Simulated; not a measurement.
# Te³⁺ in [Kr] 4d10 5s2 5p1: an all-electron calculation

What are the levels of the tellurium ion Te3+, how large are its shells, and how does its energy divide?

Program: a radial shooting solver on a logarithmic mesh, Libxc functionals. Level of theory: scalar-relativistic Kohn-Sham, LDA (Slater exchange, VWN5 correlation), spin-unpolarised, spherical densities, point nucleus. These are calculated values, not measurements, unless marked.

**1. The atom as given**

| Quantity | Value |
| --- | --- |
| element | tellurium (Z = 52) |
| charge | +3 |
| electrons | 49 |
| configuration | [Kr] 4d10 5s2 5p1 |

The outer shells:

Te³⁺
```
[Kr] core
4d [↑↓][↑↓][↑↓][↑↓][↑↓]
5s [↑↓]
5p [↑ ][  ][  ]
```

**2. Self-consistent calculation**

Input:

```text
Z 52
configuration [Kr] 4d10 5s2 5p1
relativity scalar-relativistic
functional lda,vwn5
spin unpolarised
nucleus point
c 137.035999084
```

On the command line:

```bash
$ python run_ks.py task.json out
```

This one command runs every case of the session in turn.

**Question.** What will this run give?

The runs gave:

```
                        quantity                value
                    total energy  -6786.83722 hartree
exchange-correlation share of it               2.49 %
                            −T/E               1.0475
          highest occupied level       5p, -31.987 eV
    most extended occupied level  5p, <r> = 2.22 bohr
 radius at density 0.001 e/bohr³            3.60 bohr
    maxima of the radial density                    4
         ionisation energy, NIST     37.416 (exp.) eV
```

What this shows: The radial density shows 4 maxima for 5 occupied principal shells; where shells overlap, one shows as a shoulder or not at all. −T/E is 1.048: with relativity the kinetic term as defined here no longer equals −E. Minus the highest eigenvalue, 31.987 eV, is 85 % of the tabulated ionisation energy (37.416 eV); the potential of a semilocal functional falls off too fast, so its top eigenvalue is too shallow. Spin polarisation and multiplet splitting are left out. Spin-orbit splitting is averaged out at the scalar-relativistic level.

**Sources of the measured values.**

NIST reports: ionisation energy of Te³⁺ 37.4155 eV.

The run behind this took 0.12 s (wall time) on one thread of AMD EPYC 7R43. The host was shared with other jobs, which can slow a run.
